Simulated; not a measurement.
# CaO: structure types compared, part 3 of 4

Aim: relax 2 candidate structures of CaO by the same steps and rank them by energy.

DFT PBE, scalar-relativistic, plane waves, PAW. The steps go on from the part before.

### 8 The relaxation (candidate B)

File input.yaml:

```yaml
crystal:
  lattice:
    - [2.355065, -2.359224, 0.0]
    - [2.355065, 2.359224, 0.0]
    - [0.0, 0.0, 16.748988]
  atoms:
    - { symbol: Ca, position: [0.067208, 0.932792, 0.178488] }
    - { symbol: Ca, position: [0.932792, 0.067208, 0.821512] }
    - { symbol: Ca, position: [0.432792, 0.567208, 0.678488] }
    - { symbol: Ca, position: [0.567208, 0.432792, 0.321512] }
    - { symbol: O, position: [0.067008, 0.932992, 0.319636] }
    - { symbol: O, position: [0.932992, 0.067008, 0.680364] }
    - { symbol: O, position: [0.432992, 0.567008, 0.819636] }
    - { symbol: O, position: [0.567008, 0.432992, 0.180364] }
basis:
  ecutwfc: 420
kpoints:
  mp_grid: { grid: [8, 8, 2] }
hamiltonian:
  xc: pbe
scf:
  occupations: { method: gaussian, width: 0.02 }
output:
  forces: true
  stress: true
  eigenvalues: true
relax:
  adjacent_minimum: "off"
  f_tol: 0.01
  max_steps: 80
  cell: { stress_tol: 0.05 }
```

On the command line:

```sh
dft run input.yaml --threads 1 --pin off --max-ram 2560MiB --backend cpu --events-out ev --progress --plain --runs-dir out
```

Standard output:

```text
Warning: RAYON_NUM_THREADS=1 ignored (pool sized by the plan → 1); use --threads N
Engine: dft, aarch64-unknown-linux-gnu
Pseudopotentials: kind: paw
Pseudopotential: Ca, paw, valence charge 10, recommended cutoff 420 eV (normal), Ca.paw
Pseudopotential: O, paw, valence charge 6, recommended cutoff 420 eV (normal), O.paw
Functional definition: PBE
  parameter kappa = 0.804
  parameter beta = 0.06672455060314922
  exchange = pbe_x(kappa = kappa, mu = beta*pi^2/3)
  correlation = pbe_c(beta = beta)
Crystal: 8 atoms, lattice volume = 186.119 Å³
Basis set: ecut = 420 eV, 3687 PW (Γ), exchange–correlation on 48×48×240 points (8 copies of the dense FFT grid, shifted against one another)
Bands: 40, of which v1, the nominal top of the filled ones, is band 32 counted from 1 (31 counted from 0)
Symmetry: 8 space group operations
Space group: Cmce (ITA 64), of the structure as read, at distance tolerance 5.7e-5 Å
k-points: 42 of 128
Non-local potential: Ca, projectors of the file, l = 0: 3, l = 1: 2, l = 2: 2
Non-local potential: O, projectors of the file, l = 0: 2, l = 1: 2, l = 2: 1
PAW form: soft (Blöchl's): semilocal exchange-correlation on the pseudo side does not see the compensation charge
PAW one-centre angular grid: Ca, 110 points (default); XC on 64 Gauss nodes
PAW one-centre angular grid: O, 110 points (default); XC on 64 Gauss nodes
Initial density: superposition of atomic densities (neutral atoms: chi_scale 0, normalization atom), corrected by the library's trained network
Initial wavefunctions: pseudopotential atomic-orbital guess
Functional: x = pbe(κ = 0.804, μ = 0.2195149727645171), c = pbe(β = 0.06672455060314922)
SCF iter   1: F=—  HF=-9549.216019 eV  |F-HF|=—  |Δ(HF+E_count)|=         —  Δρ=1.34e-3  dr2=9.62e-3  ethr=1.77e-3  ⟨swp⟩=9.1  Hψ=7993  notcnv=0  defer=4
preconditioner: auto → Resta (q_TF=auto, 2.284 Å⁻¹)  ε∞=2.6  [insulator: Δε(μ)=2.015 eV  Ē_g=16.096 eV  σ=0.020 eV  W_gap=1.00  n_scr=40 (ndim 8)  ℏωp=20.4 eV  f_vac=0.361  D(μ)=0.00/eV (n_scr^D=0)  ε∞_Penn≈2.6  vacuum switching on, ρ_ref=1.9e-2 e/Å³]
SCF iter   2: F=—  HF=-9549.215006 eV  |F-HF|=—  |Δ(HF+E_count)|=   1.01e-3  Δρ=8.45e-4  dr2=1.90e-3  ethr=1.50e-5  ⟨swp⟩=2.9  Hψ=3405  notcnv=0  defer=128
SCF iter   3: F=—  HF=-9549.214991 eV  |F-HF|=—  |Δ(HF+E_count)|=   1.57e-5  Δρ=6.56e-4  dr2=7.00e-4  ethr=2.97e-6  ⟨swp⟩=2.0  Hψ=2403  notcnv=0  defer=128
SCF iter   4: F=—  HF=-9549.214930 eV  |F-HF|=—  |Δ(HF+E_count)|=   6.01e-5  Δρ=1.65e-4  dr2=4.27e-5  ethr=1.09e-6  ⟨swp⟩=2.0  Hψ=2166  notcnv=0  defer=128
SCF iter   5: F=—  HF=-9549.215388 eV  |F-HF|=—  |Δ(HF+E_count)|=   4.57e-4  Δρ=5.02e-5  dr2=4.18e-6  ethr=6.68e-8  ⟨swp⟩=2.5  Hψ=2856  notcnv=0  defer=128
iter 6 did not close the SCF: its close was put off until two iterations running show no level that it waits for move by more than its bar (scf_convergence_deferred on its scf_iter line)
SCF iter   6: F=-9549.215388 eV  HF=-9549.215388 eV  |F-HF|=3.02e-8  |Δ(HF+E_count)|=   3.16e-7  Δρ=4.78e-6  dr2=3.84e-8  ethr=1.56e-10  ⟨swp⟩=10.3  Hψ=8467  notcnv=0
iter 7 did not close the SCF: its close was put off until two iterations running show no level that it waits for move by more than its bar (scf_convergence_deferred on its scf_iter line)
SCF iter   7: F=-9549.215388 eV  HF=-9549.215388 eV  |F-HF|=9.62e-10  |Δ(HF+E_count)|=   4.40e-8  Δρ=6.64e-7  dr2=6.70e-10  ethr=6.01e-11  ⟨swp⟩=2.1  Hψ=5076  notcnv=0
SCF iter   8: F=-9549.215388 eV  HF=-9549.215388 eV  |F-HF|=2.73e-11  |Δ(HF+E_count)|=   1.16e-9  Δρ=1.70e-7  dr2=4.96e-11  ethr=1.05e-12  ⟨swp⟩=1.2  Hψ=4644  notcnv=0
SCF 1 converged in 8 iterations: F = -9549.215388 eV  dr2 = 4.96e-11
relax step   1: F+E_penalty+E_count = -9549.21538834 eV  Δ(F+E_penalty+E_count) = +0.000e0 eV  max|allowed force component| = 3.848e-2 eV/Å  Δτ_max = 0.0000 Å  P = -0.460 GPa  Ω = 186.119 Å³  (8 SCF iters, dr2 threshold 1.00e-7 eV, accepted)
[... from here on, the SCF cycles and remarks between the steps are left out ...]
relax step   2: F+E_penalty+E_count = -9549.21936950 eV  Δ(F+E_penalty+E_count) = -3.981e-3 eV  max|allowed force component| = 1.083e-2 eV/Å  Δτ_max = 0.0133 Å  P = +0.073 GPa  Ω = 184.999 Å³  energy of the carried Pulay correction = +1.781e-3 eV  (6 SCF iters, dr2 threshold 8.00e-7 eV, accepted)
relax step   3: F+E_penalty+E_count = -9549.21926579 eV  Δ(F+E_penalty+E_count) = +1.037e-4 eV  max|allowed force component| = 9.835e-3 eV/Å  Δτ_max = 0.0098 Å  P = +0.031 GPa  Ω = 185.173 Å³  energy of the carried Pulay correction = +1.503e-3 eV  (6 SCF iters, dr2 threshold 5.06e-8 eV, accepted)
relax step   4: F+E_penalty+E_count = -9549.21922547 eV  Δ(F+E_penalty+E_count) = +4.033e-5 eV  max|allowed force component| = 6.156e-3 eV/Å  Δτ_max = 0.0165 Å  P = -0.012 GPa  Ω = 185.309 Å³  energy of the carried Pulay correction = +1.288e-3 eV  (7 SCF iters, dr2 threshold 8.80e-9 eV, accepted)
relax step   5: F+E_penalty+E_count = -9549.21924640 eV  Δ(F+E_penalty+E_count) = -2.094e-5 eV  max|allowed force component| = 7.114e-3 eV/Å  Δτ_max = 0.1426 Å  P = -0.171 GPa  Ω = 185.941 Å³  energy of the carried Pulay correction = +2.819e-4 eV  (10 SCF iters, accepted)
relax step   6: F+E_penalty+E_count = -9549.22020744 eV  Δ(F+E_penalty+E_count) = -9.610e-4 eV  max|allowed force component| = 1.268e-2 eV/Å  Δτ_max = 0.1950 Å  P = -0.249 GPa  Ω = 186.260 Å³  energy of the carried Pulay correction = -2.243e-4 eV  (7 SCF iters, dr2 threshold 3.17e-7 eV, accepted)
relax step   7: F+E_penalty+E_count = -9549.22306316 eV  Δ(F+E_penalty+E_count) = -2.856e-3 eV  max|allowed force component| = 1.445e-2 eV/Å  Δτ_max = 0.1947 Å  P = -0.211 GPa  Ω = 185.887 Å³  energy of the carried Pulay correction = +3.688e-4 eV  (7 SCF iters, dr2 threshold 7.54e-7 eV, accepted)
relax step   8: F+E_penalty+E_count = -9549.22750320 eV  Δ(F+E_penalty+E_count) = -4.440e-3 eV  max|allowed force component| = 1.101e-2 eV/Å  Δτ_max = 0.1980 Å  P = -0.083 GPa  Ω = 184.663 Å³  energy of the carried Pulay correction = +2.318e-3 eV  (7 SCF iters, dr2 threshold 5.93e-7 eV, accepted)
relax step   9: F+E_penalty+E_count = -9549.23101777 eV  Δ(F+E_penalty+E_count) = -3.515e-3 eV  max|allowed force component| = 4.683e-3 eV/Å  Δτ_max = 0.1752 Å  P = +0.031 GPa  Ω = 183.000 Å³  energy of the carried Pulay correction = +4.987e-3 eV  (8 SCF iters, dr2 threshold 9.01e-8 eV, accepted)
relax step  10: F+E_penalty+E_count = -9549.23191254 eV  Δ(F+E_penalty+E_count) = -8.948e-4 eV  max|allowed force component| = 3.532e-3 eV/Å  Δτ_max = 0.0565 Å  P = +0.044 GPa  Ω = 182.576 Å³  energy of the carried Pulay correction = +5.672e-3 eV  (8 SCF iters, dr2 threshold 2.66e-8 eV, accepted)
relax step  11: F+E_penalty+E_count = -9549.23438435 eV  Δ(F+E_penalty+E_count) = -2.472e-3 eV  max|allowed force component| = 7.024e-3 eV/Å  Δτ_max = 0.0581 Å  P = -0.024 GPa  Ω = 181.316 Å³  energy of the carried Pulay correction = +7.716e-3 eV  (8 SCF iters, dr2 threshold 5.43e-8 eV, accepted)
relax step  12: F+E_penalty+E_count = -9549.23829309 eV  Δ(F+E_penalty+E_count) = -3.909e-3 eV  max|allowed force component| = 1.971e-2 eV/Å  Δτ_max = 0.0242 Å  P = -0.068 GPa  Ω = 179.144 Å³  energy of the carried Pulay correction = +1.127e-2 eV  (8 SCF iters, dr2 threshold 6.78e-9 eV, accepted)
relax step  13: F+E_penalty+E_count = -9549.24459896 eV  Δ(F+E_penalty+E_count) = -6.306e-3 eV  max|allowed force component| = 1.368e-2 eV/Å  Δτ_max = 0.0292 Å  P = +0.021 GPa  Ω = 175.698 Å³  energy of the carried Pulay correction = +1.700e-2 eV  (8 SCF iters, dr2 threshold 2.43e-8 eV, accepted)
relax step  14: F+E_penalty+E_count = -9549.26354452 eV  Δ(F+E_penalty+E_count) = -1.895e-2 eV  max|allowed force component| = 6.461e-2 eV/Å  Δτ_max = 0.0686 Å  P = +0.161 GPa  Ω = 166.831 Å³  energy of the carried Pulay correction = +3.226e-2 eV  (8 SCF iters, dr2 threshold 1.17e-8 eV, accepted)
relax step  15: F+E_penalty+E_count = -9549.29859602 eV  Δ(F+E_penalty+E_count) = -3.505e-2 eV  max|allowed force component| = 6.691e-2 eV/Å  Δτ_max = 0.0796 Å  P = -0.031 GPa  Ω = 158.077 Å³  energy of the carried Pulay correction = +4.810e-2 eV  (7 SCF iters, dr2 threshold 2.61e-7 eV, accepted)
relax step  16: F+E_penalty+E_count = -9549.36920411 eV  Δ(F+E_penalty+E_count) = -7.061e-2 eV  max|allowed force component| = 6.154e-2 eV/Å  Δτ_max = 0.0960 Å  P = -0.299 GPa  Ω = 148.996 Å³  energy of the carried Pulay correction = +6.540e-2 eV  (7 SCF iters, dr2 threshold 2.80e-7 eV, accepted)
relax step  17: F+E_penalty+E_count = -9549.48751432 eV  Δ(F+E_penalty+E_count) = -1.183e-1 eV  max|allowed force component| = 1.641e-1 eV/Å  Δτ_max = 0.0860 Å  P = -0.104 GPa  Ω = 140.180 Å³  energy of the carried Pulay correction = +8.313e-2 eV  (7 SCF iters, dr2 threshold 8.00e-7 eV, accepted)
relax step  18: F+E_penalty+E_count = -9549.72426238 eV  Δ(F+E_penalty+E_count) = -2.367e-1 eV  max|allowed force component| = 2.402e-1 eV/Å  Δτ_max = 0.1236 Å  P = -1.095 GPa  Ω = 132.120 Å³  energy of the carried Pulay correction = +1.002e-1 eV  (7 SCF iters, dr2 threshold 8.00e-7 eV, accepted)
relax step  19: F+E_penalty+E_count = -9550.00908983 eV  Δ(F+E_penalty+E_count) = -2.848e-1 eV  max|allowed force component| = 5.293e-1 eV/Å  Δτ_max = 0.0825 Å  P = +0.946 GPa  Ω = 122.688 Å³  energy of the carried Pulay correction = +1.213e-1 eV  (6 SCF iters, dr2 threshold 8.00e-7 eV, accepted)
relax step  20: F+E_penalty+E_count = -9550.56941317 eV  Δ(F+E_penalty+E_count) = -5.603e-1 eV  max|allowed force component| = 6.304e-1 eV/Å  Δτ_max = 0.1940 Å  P = -1.499 GPa  Ω = 117.322 Å³  energy of the carried Pulay correction = +1.339e-1 eV  (7 SCF iters, dr2 threshold 8.00e-7 eV, accepted)
relax step  21: F+E_penalty+E_count = -9550.69149712 eV  Δ(F+E_penalty+E_count) = -1.221e-1 eV  max|allowed force component| = 6.119e-1 eV/Å  Δτ_max = 0.1391 Å  P = +6.782 GPa  Ω = 107.286 Å³  energy of the carried Pulay correction = +1.586e-1 eV  (7 SCF iters, dr2 threshold 8.00e-7 eV, accepted)
relax step  22: F+E_penalty+E_count = -9550.69372360 eV  Δ(F+E_penalty+E_count) = -2.226e-3 eV  max|allowed force component| = 4.965e-1 eV/Å  Δτ_max = 0.1908 Å  P = -1.362 GPa  Ω = 114.623 Å³  energy of the carried Pulay correction = +1.404e-1 eV  (7 SCF iters, dr2 threshold 8.00e-7 eV, accepted)
relax step  23: F+E_penalty+E_count = -9550.90010321 eV  Δ(F+E_penalty+E_count) = -2.064e-1 eV  max|allowed force component| = 1.075e-2 eV/Å  Δτ_max = 0.1345 Å  P = +0.079 GPa  Ω = 112.855 Å³  energy of the carried Pulay correction = +1.447e-1 eV  (7 SCF iters, dr2 threshold 8.00e-7 eV, accepted)
relax step  24: F+E_penalty+E_count = -9550.90035079 eV  Δ(F+E_penalty+E_count) = -2.476e-4 eV  max|allowed force component| = 1.499e-3 eV/Å  Δτ_max = 0.0042 Å  P = +0.001 GPa  Ω = 112.933 Å³  energy of the carried Pulay correction = +1.445e-1 eV  (5 SCF iters, dr2 threshold 2.94e-7 eV, accepted)
relax step  25: F+E_penalty+E_count = -9550.89045643 eV  Δ(F+E_penalty+E_count) = +9.894e-3 eV  max|allowed force component| = 1.543e-3 eV/Å  Δτ_max = 0.0000 Å  P = -0.180 GPa  Ω = 112.933 Å³  stress off target by 3.86e-1 GPa  SCF on the basis re-selected at this cell (its energy is not comparable with the rows above)  (6 SCF iters)
relax step  26: F+E_penalty+E_count = -9550.89119220 eV  Δ(F+E_penalty+E_count) = -7.358e-4 eV  max|allowed force component| = 3.039e-4 eV/Å  Δτ_max = 0.0004 Å  P = -0.001 GPa  Ω = 112.747 Å³  energy of the carried Pulay correction = +4.752e-4 eV  (4 SCF iters, dr2 threshold 3.72e-7 eV, accepted)
relax step  27: F+E_penalty+E_count = -9550.89065422 eV  Δ(F+E_penalty+E_count) = +5.380e-4 eV  max|allowed force component| = 3.067e-4 eV/Å  Δτ_max = 0.0000 Å  P = -0.008 GPa  Ω = 112.747 Å³  stress off target by 1.80e-2 GPa  SCF on the basis re-selected at this cell (its energy is not comparable with the rows above)  (6 SCF iters)
basis re-selected at this cell: Δ(F+E_penalty+E_count) = +5.380e-4 eV, ΔP = -0.007 GPa vs the last step (what re-selecting the basis moved, of the pressure what is left beyond the Pulay correction that the steps carried, after the strain that the cell walked since its last selection, with what the two solves' SCF thresholds leave and, on support functions, any second-order correction that the steps lacked; it is no measure of the basis error at this ecutwfc). This SCF's stress stands 1.80e-2 GPa from its target on what of the cell is left free (relax.cell.stress_tol is 5.00e-2 GPa) and its largest allowed force component is 3.07e-4 eV/Å (relax.f_tol is 1.00e-2 eV/Å): within both
SCF converged after 6 iterations
Free energy (F): -9550.890654 eV
Harris-Foulkes:  -9550.890654 eV  (|F-HF|=7.82e-11)
Internal energy: -9550.890654 eV  (E = F + TS)
E sigma→0 (E₀):  -9550.890654 eV
Fermi energy:    9.355847 eV
--- Per-component energies (eV) ---
  E_band       = -415.920067
  E_kinetic    = 1822.741483
  E_local      = -3598.281719  (includes V_loc(G=0)·N_el)
  E_nonlocal   = 445.755096
  E_hartree    = 1193.280627
  E_xc         = -852.678163
  E_vxc        = -1072.732880  (∫ρ·V_xc dr)
  E_paw        = -4064.992918  (= ΣΔE_a)
  E_vpaw       = -399.972836  (= ΣTr[D̂ρ^β])
  E_aug_tail   = 0.009554  (compensation charges beyond the density's cutoff)
  E_ewald      = -4496.724613
  E_smearing   = -0.000000  (= −TS)
  E_closure    = -0.000000  (closes the sum)
  Σ components = -9550.890654   (vs F -9550.890654, Δ=0.00e0)
--- Forces (eV/Å), atoms counted from 1 ---
  atom   1  Ca    -0.00000000     0.00030239     0.00019031
  atom   2  Ca    -0.00000000    -0.00030239    -0.00019031
  atom   3  Ca    -0.00000000    -0.00030239     0.00019031
  atom   4  Ca    -0.00000000     0.00030239    -0.00019031
  atom   5  O     -0.00000000    -0.00030674    -0.00009167
  atom   6  O      0.00000000     0.00030674     0.00009167
  atom   7  O      0.00000000     0.00030674    -0.00009167
  atom   8  O     -0.00000000    -0.00030674     0.00009167
  max |Σ_I F_I| component: 4.74e-20 eV/Å
--- Stress (GPa, compression-positive) ---
       -0.001977       0.000000       0.000000
        0.000000      -0.004556       0.000000
        0.000000       0.000000      -0.018040
  P = ⅓ Tr σ = -0.0082 GPa (-0.082 kbar)
--- Band table (eV; the first three rows and the last of 42) ---
  k-point 0: bands = ["-30.1758", "-30.1134", "-30.1134", "-30.0519", "-11.5197", "-11.4319", "-11.4319", "-11.1667", "-11.1667", "-11.0592", "-11.0592", "-11.0592", "-11.0592", "-10.9517", "-10.9516", "-10.9515", "-7.9604", "-7.7255", "-7.4628", "-7.4628", "5.8778", "5.8778", "6.2206", "7.1505", "7.1506", "7.2311", "7.2311", "7.2311", "7.2311", "7.5269", "7.5271", "7.5272", "11.1850", "12.1337", "12.2304", "12.2305", "13.7253", "13.7262", "13.7263", "14.0330"]
[... 3 lines left out ...]
--- Relaxed structure (25 steps of the walk, 25 accepted, 2 SCFs on fresh bases) ---
  F+E_penalty+E_count = -9550.89065422 eV   max|allowed force component| = 3.067e-4 eV/Å   (the final SCF, on the basis selected at the relaxed cell)
  cell:  # Å, volume = 112.7469 Å³
    - [2.415354980084564, -2.4153981775894695, 5.228948941965371e-17]
    - [2.415354980084564, 2.4153981775894695, -5.228948941965354e-17]
    - [6.135846666309472e-31, -3.7122207590966585e-16, 9.66284470097618]
  atoms:
    - { symbol: Ca, position: [0.2500085927639427, 0.7499914072360573, 0.12499816041461893] }
    - { symbol: Ca, position: [0.7499914072360572, 0.25000859276394277, 0.8750018395853811] }
    - { symbol: Ca, position: [0.2499914072360574, 0.7500085927639428, 0.6249981604146185] }
    - { symbol: Ca, position: [0.7500085927639428, 0.24999140723605737, 0.3750018395853811] }
    - { symbol: O, position: [0.24998759543551544, 0.7500124045644845, 0.3750016519494657] }
    - { symbol: O, position: [0.7500124045644847, 0.2499875954355154, 0.6249983480505338] }
    - { symbol: O, position: [0.2500124045644844, 0.7499875954355154, 0.8750016519494659] }
    - { symbol: O, position: [0.7499875954355153, 0.2500124045644845, 0.12499834805053411] }
```

Run time: 8.5 min. Hardware: 1 thread of Arm Neoverse V1, shared host; peak memory 0.53 GiB.

Step by step:

```
step  E - E(step 1) (eV/cell)  largest force component (eV/Å)  pressure (GPa)  volume (Å³)
   1                   0.0000                          0.0385           -0.46       186.12
   2                  -0.0040                          0.0108            0.07       185.00
   3                  -0.0039                          0.0098            0.03       185.17
   4                  -0.0038                          0.0062           -0.01       185.31
   5                  -0.0039                          0.0071           -0.17       185.94
   6                  -0.0048                          0.0127           -0.25       186.26
   7                  -0.0077                          0.0144           -0.21       185.89
   8                  -0.0121                          0.0110           -0.08       184.66
   9                  -0.0156                          0.0047            0.03       183.00
  10                  -0.0165                          0.0035            0.04       182.58
  11                  -0.0190                          0.0070           -0.02       181.32
  12                  -0.0229                          0.0197           -0.07       179.14
  13                  -0.0292                          0.0137            0.02       175.70
  14                  -0.0482                          0.0646            0.16       166.83
  15                  -0.0832                          0.0669           -0.03       158.08
  16                  -0.1538                          0.0615           -0.30       149.00
  17                  -0.2721                          0.1641           -0.10       140.18
  18                  -0.5089                          0.2402           -1.09       132.12
  19                  -0.7937                          0.5293            0.95       122.69
  20                  -1.3540                          0.6304           -1.50       117.32
  21                  -1.4761                          0.6119            6.78       107.29
  22                  -1.4783                          0.4965           -1.36       114.62
  23                  -1.6847                          0.0107            0.08       112.86
  24                  -1.6850                          0.0015            0.00       112.93
  25                  -1.6751                          0.0015           -0.18       112.93
  26                  -1.6758                          0.0003            0.00       112.75
  27                  -1.6753                          0.0003           -0.01       112.75
```

Step 1 is the start. Steps 25, 27 each repeat the geometry before them on a plane-wave basis chosen anew, so the energy can jump there without any move.

Lengths and angles in the start's conventional setting:

|  | before | after | change |
| --- | --- | --- | --- |
| a (Å) | 4.710 | 4.831 | +2.6 % |
| b (Å) | 4.718 | 4.831 | +2.4 % |
| c (Å) | 16.749 | 9.663 | -42.3 % |
| volume (Å³/atom) | 23.26 | 14.09 | -39.4 % |
| shortest distance (Å) | 2.355 | 2.415 | +2.5 % |
| space group (0.01 Å) | Cmce | Fm-3m | changed |

(Part 3 of 4 ends here.)
